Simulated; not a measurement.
# Phenacyltetrahydrothiophenium (C12H15OS+): one molecule under many settings

How do the results and run time of phenacyltetrahydrothiophenium (C12H15OS+) respond when the settings are drawn wide?

Method: the settings change from run to run; program: unnamed code, Gaussian basis.

3 further runs of the same task are left out: 3 that didn't finish.

### Step 1. The geometry

An earlier PBE-D4/def2-SVP relaxation fixed the geometry.

SMILES `O=C(C[S+]1CCCC1)c1ccccc1`, 29 atoms, charge 1, spin multiplicity 1.

Atoms are counted from 1 here; the program's logs count them from 0.

Bond lengths: O1–C2 1.234 Å, C2–C3 1.539 Å, C2–C9 1.470 Å, C3–S4 1.831 Å, C3–H15 1.109 Å, C3–H16 1.110 Å, S4–C5 1.858 Å, S4–C8 1.861 Å, C5–C6 1.529 Å, C5–H17 1.107 Å, C5–H18 1.108 Å, C6–C7 1.533 Å, C6–H19 1.111 Å, C6–H20 1.108 Å, C7–C8 1.530 Å, C7–H21 1.110 Å, C7–H22 1.109 Å, C8–H23 1.107 Å and more. Angles: O1–C2–C3 116.3°, O1–C2–C9 124.6°, C3–C2–C9 119.1°, C2–C3–S4 104.7°, C2–C3–H15 113.0°, C2–C3–H16 113.4°, S4–C3–H15 106.4°, S4–C3–H16 110.3°, H15–C3–H16 108.8°, C3–S4–C5 101.2°, C3–S4–C8 103.7°, C5–S4–C8 93.4°, S4–C5–C6 106.2°, S4–C5–H17 108.6°, S4–C5–H18 104.2°, C6–C5–H17 116.0°, C6–C5–H18 112.6°, H17–C5–H18 108.4° and more.

### Step 2. r2SCAN/def2-SVPD

This run has a grid of angular degree 47, rVV10 dispersion.

in.yaml

```yaml
crystal:
  periodic: [false, false, false]
  atoms:
    - {symbol: O, position_ang: [-0.014185, -1.040869, 1.654927]}
    - {symbol: C, position_ang: [-0.633563, -0.339563, 0.851069]}
    - {symbol: C, position_ang: [0.172593, 0.770183, 0.153064]}
    - {symbol: S, position_ang: [1.803347, 0.753189, 0.985826]}
    - {symbol: C, position_ang: [2.776780, 1.901905, -0.102981]}
    - {symbol: C, position_ang: [3.394691, 1.031436, -1.198079]}
    - {symbol: C, position_ang: [3.821631, -0.272675, -0.513978]}
    - {symbol: C, position_ang: [2.629253, -0.769636, 0.306025]}
    - {symbol: C, position_ang: [-2.057435, -0.502024, 0.525812]}
    - {symbol: C, position_ang: [-2.778631, -1.519027, 1.197957]}
    - {symbol: C, position_ang: [-4.134147, -1.710969, 0.922689]}
    - {symbol: C, position_ang: [-4.781098, -0.895829, -0.024536]}
    - {symbol: C, position_ang: [-4.072827, 0.114883, -0.698428]}
    - {symbol: C, position_ang: [-2.715950, 0.314576, -0.425230]}
    - {symbol: H, position_ang: [-0.252480, 1.781927, 0.316224]}
    - {symbol: H, position_ang: [0.296339, 0.605917, -0.937292]}
    - {symbol: H, position_ang: [2.107509, 2.713383, -0.447415]}
    - {symbol: H, position_ang: [3.537815, 2.339305, 0.573690]}
    - {symbol: H, position_ang: [2.653979, 0.832075, -2.001352]}
    - {symbol: H, position_ang: [4.247832, 1.558320, -1.670317]}
    - {symbol: H, position_ang: [4.694063, -0.091620, 0.147510]}
    - {symbol: H, position_ang: [4.123818, -1.053218, -1.240787]}
    - {symbol: H, position_ang: [1.861753, -1.291081, -0.297196]}
    - {symbol: H, position_ang: [2.874570, -1.401765, 1.179388]}
    - {symbol: H, position_ang: [-2.249269, -2.141826, 1.933809]}
    - {symbol: H, position_ang: [-4.695691, -2.498336, 1.446851]}
    - {symbol: H, position_ang: [-5.849573, -1.048416, -0.239202]}
    - {symbol: H, position_ang: [-4.584425, 0.748539, -1.437549]}
    - {symbol: H, position_ang: [-2.176690, 1.111228, -0.960540]}
basis:
  gaussian: {orbitals: def2-SVPD, final_grid: {core_spheres: 20, valence_spheres: 16, degree: 47}}
total_charge: 1
hamiltonian: {xc: {name: r2SCAN}, dispersion: rvv10}
output: {forces: true}
```

Launch:

```sh
> dft run in.yaml --threads 4 --pin off --events-out ev --progress --plain --max-ram 6963MiB
```

Log (excerpt; [...] marks lines left out):

```text
Functional definition: r2SCAN+rVV10
  name "r2SCAN+rVV10"
  cite "Furness, Kaplan, Ning, Perdew & Sun, J. Phys. Chem. Lett. 11, 8208 (2020) doi:10.1021/acs.jpclett.0c02405"
  cite "Furness, Kaplan, Ning, Perdew & Sun, J. Phys. Chem. Lett. 11, 9248 (2020) doi:10.1021/acs.jpclett.0c03077"
  cite "Vydrov & Van Voorhis, J. Chem. Phys. 133, 244103 (2010) doi:10.1063/1.3521275"
  cite "Sabatini, Gorni & de Gironcoli, Phys. Rev. B 87, 041108(R) (2013) doi:10.1103/PhysRevB.87.041108"
  cite "Ning et al., Phys. Rev. B 106, 075422 (2022) doi:10.1103/PhysRevB.106.075422"
  parent "r2scan"
[...]
3443 factors; their error is unknown
[...]
mean field -25537.71196614 eV, -938.4936046729 hartree, gradient 4.1e-5 eV, S^2 0.000000; 0 other end points of the search recorded, 0 dependent functions left out
[...]
reference -25537.71199115 eV, -938.4936055918 hartree; 55, 55 occupied and 355, 355 virtual orbitals, 3443 factors
Total energy: -25537.71199115 eV, -938.4936055918 hartree
Atom 0 at    -0.014185    -1.040869     1.654927 Å, force    -0.370770     0.356711    -0.426635 eV/Å
Atom 1 at    -0.633563    -0.339563     0.851069 Å, force     0.214668    -0.207660     0.221731 eV/Å
Atom 2 at     0.172593     0.770183     0.153064 Å, force    -0.023708     0.090269    -0.066871 eV/Å
Atom 3 at     1.803347     0.753189     0.985826 Å, force     0.093176     0.033084    -0.230134 eV/Å
[...]
Atom 13 at    -2.715950     0.314576    -0.425230 Å, force    -0.008571     0.015508    -0.010175 eV/Å
Atom 14 at    -0.252480     1.781927     0.316224 Å, force     0.081908    -0.260121    -0.034435 eV/Å
Atom 15 at     0.296339     0.605917    -0.937292 Å, force    -0.024649     0.014288     0.275205 eV/Å
Atom 16 at     2.107509     2.713383    -0.447415 Å, force     0.168044    -0.217443     0.062888 eV/Å
Atom 17 at     3.537815     2.339305     0.573690 Å, force    -0.167627    -0.118449    -0.202064 eV/Å
Atom 18 at     2.653979     0.832075    -2.001352 Å, force     0.170327     0.029149     0.217783 eV/Å
Atom 19 at     4.247832     1.558320    -1.670317 Å, force    -0.214807    -0.143675     0.154064 eV/Å
Atom 20 at     4.694063    -0.091620     0.147510 Å, force    -0.233968    -0.024961    -0.152226 eV/Å
Atom 21 at     4.123818    -1.053218    -1.240787 Å, force    -0.110624     0.219534     0.184725 eV/Å
Atom 22 at     1.861753    -1.291081    -0.297196 Å, force     0.189722     0.146102     0.127365 eV/Å
Atom 23 at     2.874570    -1.401765     1.179388 Å, force    -0.039264     0.167155    -0.250722 eV/Å
Atom 24 at    -2.249269    -2.141826     1.933809 Å, force    -0.148041     0.156654    -0.189669 eV/Å
Atom 25 at    -4.695691    -2.498336     1.446851 Å, force     0.145910     0.201427    -0.133893 eV/Å
Atom 26 at    -5.849573    -1.048416    -0.239202 Å, force     0.274695     0.037148     0.054370 eV/Å
Atom 27 at    -4.584425     0.748539    -1.437549 Å, force     0.130437    -0.162074     0.189777 eV/Å
Atom 28 at    -2.176690     1.111228    -0.960540 Å, force    -0.121738    -0.201164     0.141095 eV/Å
Dipole moment:     0.926676     0.612103    -0.600577 e Å
```

Run time: 57 s. Hardware: 4 threads of Arm Neoverse V1, shared host; peak memory 1.3 GiB.

Largest force 0.668 eV/Å.

### Step 3. wB97M-V/6-31G*

This run has finite nuclei, relativity set to scalar.

in.yaml: that of step 2 with these lines changed.

```diff
@@ -33,5 +33,5 @@
 basis:
-  gaussian: {orbitals: def2-SVPD, final_grid: {core_spheres: 20, valence_spheres: 16, degree: 47}}
+  gaussian: {orbitals: "6-31G*", nuclear_model: gaussian}
 total_charge: 1
-hamiltonian: {xc: {name: r2SCAN}, dispersion: rvv10}
-output: {forces: true}
+hamiltonian: {xc: {name: wB97M-V}, pseudopotentials: {relativity: scalar}}
+scf: {omitted_lower_state_checks: [starts]}
```

Launched as before.

Log (excerpt; [...] marks lines left out):

```text
Functional definition: wB97M-V
  name "wB97M-V"
  cite "Mardirossian & Head-Gordon, J. Chem. Phys. 144, 214110 (2016) doi:10.1063/1.4952647"
  cite "Becke, J. Chem. Phys. 107, 8554 (1997) doi:10.1063/1.475007"
  cite "Vydrov & Van Voorhis, J. Chem. Phys. 133, 244103 (2010) doi:10.1063/1.3521275"
  # Of w^i u^j: cxij and so on, Table III.
[...]
  gx(w, u) = 1 - cx + cx01*u + cx10*w
  gss(w, u) = css00 + css04*u^4 + css10*w + css20*w^2 + css43*w^4*u^3
  gos(w, u) = cos00 + cos10*w + (cos20 + cos21*u)*w^2 + (cos60 + cos61*u)*w^6
[...]
      + integral(e_c_pw_mod_opposite_spin*gos(b97_w_opposite, b97_u_opposite)) + vv10(b, c)
[...]
2973 factors; their error is unknown
624 factors; integrals over basis functions are off by at most 3.8e-6 eV
[...]
mean field -25589.38192410 eV, -940.3924406046 hartree, gradient 4.9e-5 eV, S^2 0.000000; 0 other end points of the search recorded, 0 dependent functions left out
reference -25589.38197601 eV, -940.3924425125 hartree; 55, 55 occupied and 189, 189 virtual orbitals, 2973 factors
Total energy: -25589.38197601 eV, -940.3924425125 hartree
Relativity: scalar
Checks for a lower state left out: starts
```

It took 33 s on 4 threads of Arm Neoverse V1, shared host; peak memory 1.4 GiB.

### Step 4. LC-wPBE/6-31G

Set apart from the defaults: charge +2, multiplicity 2, restricted open-shell orbitals, atoms shaken by 0.08 Å.

in.yaml

```yaml
crystal:
  periodic: [false, false, false]
  atoms:
    - {symbol: O, position_ang: [0.121601, -1.025069, 1.561028]}
    - {symbol: C, position_ang: [-0.643358, -0.340970, 0.835880]}
    - {symbol: C, position_ang: [0.182064, 0.849566, 0.254208]}
    - {symbol: S, position_ang: [1.932246, 0.724508, 1.038854]}
    - {symbol: C, position_ang: [2.660973, 2.065880, -0.069881]}
    - {symbol: C, position_ang: [3.387591, 1.026775, -1.201742]}
    - {symbol: C, position_ang: [3.728506, -0.357133, -0.498680]}
    - {symbol: C, position_ang: [2.529313, -0.824371, 0.322467]}
    - {symbol: C, position_ang: [-2.153887, -0.404904, 0.592484]}
    - {symbol: C, position_ang: [-2.719440, -1.620804, 1.176169]}
    - {symbol: C, position_ang: [-4.099963, -1.909707, 1.076124]}
    - {symbol: C, position_ang: [-4.720041, -0.959055, 0.014223]}
    - {symbol: C, position_ang: [-3.961680, 0.024655, -0.641109]}
    - {symbol: C, position_ang: [-2.672271, 0.321622, -0.450329]}
    - {symbol: H, position_ang: [-0.125267, 1.811564, 0.430900]}
    - {symbol: H, position_ang: [0.160533, 0.524378, -0.889422]}
    - {symbol: H, position_ang: [2.057853, 2.709399, -0.300791]}
    - {symbol: H, position_ang: [3.554003, 2.190797, 0.460961]}
    - {symbol: H, position_ang: [2.704803, 1.015922, -1.993046]}
    - {symbol: H, position_ang: [4.160295, 1.468052, -1.642495]}
    - {symbol: H, position_ang: [4.653247, -0.131740, 0.282797]}
    - {symbol: H, position_ang: [4.051679, -1.012316, -1.236623]}
    - {symbol: H, position_ang: [1.898119, -1.397658, -0.220105]}
    - {symbol: H, position_ang: [2.961160, -1.385582, 1.211184]}
    - {symbol: H, position_ang: [-2.300044, -2.153416, 1.921285]}
    - {symbol: H, position_ang: [-4.695431, -2.344972, 1.481410]}
    - {symbol: H, position_ang: [-5.787660, -1.026751, -0.382078]}
    - {symbol: H, position_ang: [-4.539140, 0.930967, -1.365181]}
    - {symbol: H, position_ang: [-2.074912, 1.324269, -0.748331]}
basis:
  gaussian: {orbitals: 6-31G}
total_charge: 2
magnetization: {spin_polarized: false, initial_magnetization: 1}
hamiltonian: {xc: {name: LC-wPBE}}
scf: {omitted_lower_state_checks: [starts]}
```

Launched as before.

Log (excerpt; [...] marks lines left out):

```text
Functional definition: LC-wPBE
  name "LC-wPBE"
  cite "Vydrov & Scuseria, J. Chem. Phys. 125, 234109 (2006) doi:10.1063/1.2409292"
  cite "Heyd & Scuseria, J. Chem. Phys. 120, 7274 (2004) doi:10.1063/1.1668634"
  cite "Ernzerhof & Perdew, J. Chem. Phys. 109, 3313 (1998) doi:10.1063/1.476928"
  cite "Perdew, Burke & Ernzerhof, Phys. Rev. Lett. 77, 3865 (1996) doi:10.1103/PhysRevLett.77.3865"
  parent pbe
[...]
2219 factors; integrals over basis functions are off by at most 2.1e-4 eV
930 factors; integrals over basis functions are off by at most 1.7e-5 eV
[...]
mean field -25525.25764647 eV, -938.0359168668 hartree, gradient 2.4e-5 eV, S^2 0.750000; 0 other end points of the search recorded, 0 dependent functions left out
reference -25525.25764648 eV, -938.0359168671 hartree; 55, 54 occupied and 105, 106 virtual orbitals, 2219 factors
Total energy: -25525.25764648 eV, -938.0359168671 hartree
Checks for a lower state left out: starts
```

Run time: 15 s. Hardware: 4 threads of Arm Neoverse V1, shared host.

### Step 5. The runs in one table

| level | charge | multiplicity | geometry | functions | energy (eV) | time |
| --- | --- | --- | --- | --- | --- | --- |
| r2SCAN/def2-SVPD | 1 | 1 | relaxed | 410 | -25537.712 | 57 s |
| wB97M-V/6-31G* | 1 | 1 | relaxed | 244 | -25589.382 | 33 s |
| LC-wPBE/6-31G | 2 | 2 | shaken | 160 | -25525.258 | 15 s |

### Step 6. Summary of results

```
                                         quantity                   value
                                             runs                       3
                                         quickest     LC-wPBE/6-31G, 15 s
                                          slowest  r2SCAN/def2-SVPD, 57 s
spread of total energies, same state and geometry                 51.7 eV
```

In words: r2SCAN/def2-SVPD took 4 times as long as LC-wPBE/6-31G. The jobs differ in tasks and options as well as level. The totals spread over 52 eV; they can't be compared across methods or bases. Some of these runs are scalar-relativistic and others not, which shifts the totals of all-electron atoms past neon by eV; core potentials, where a basis has them, take the core out of the total altogether. At the PBE-D4/def2-SVP geometry and in the same state, runs without warnings or point charges leave forces up to 0.67 eV/Å (r2SCAN/def2-SVPD).
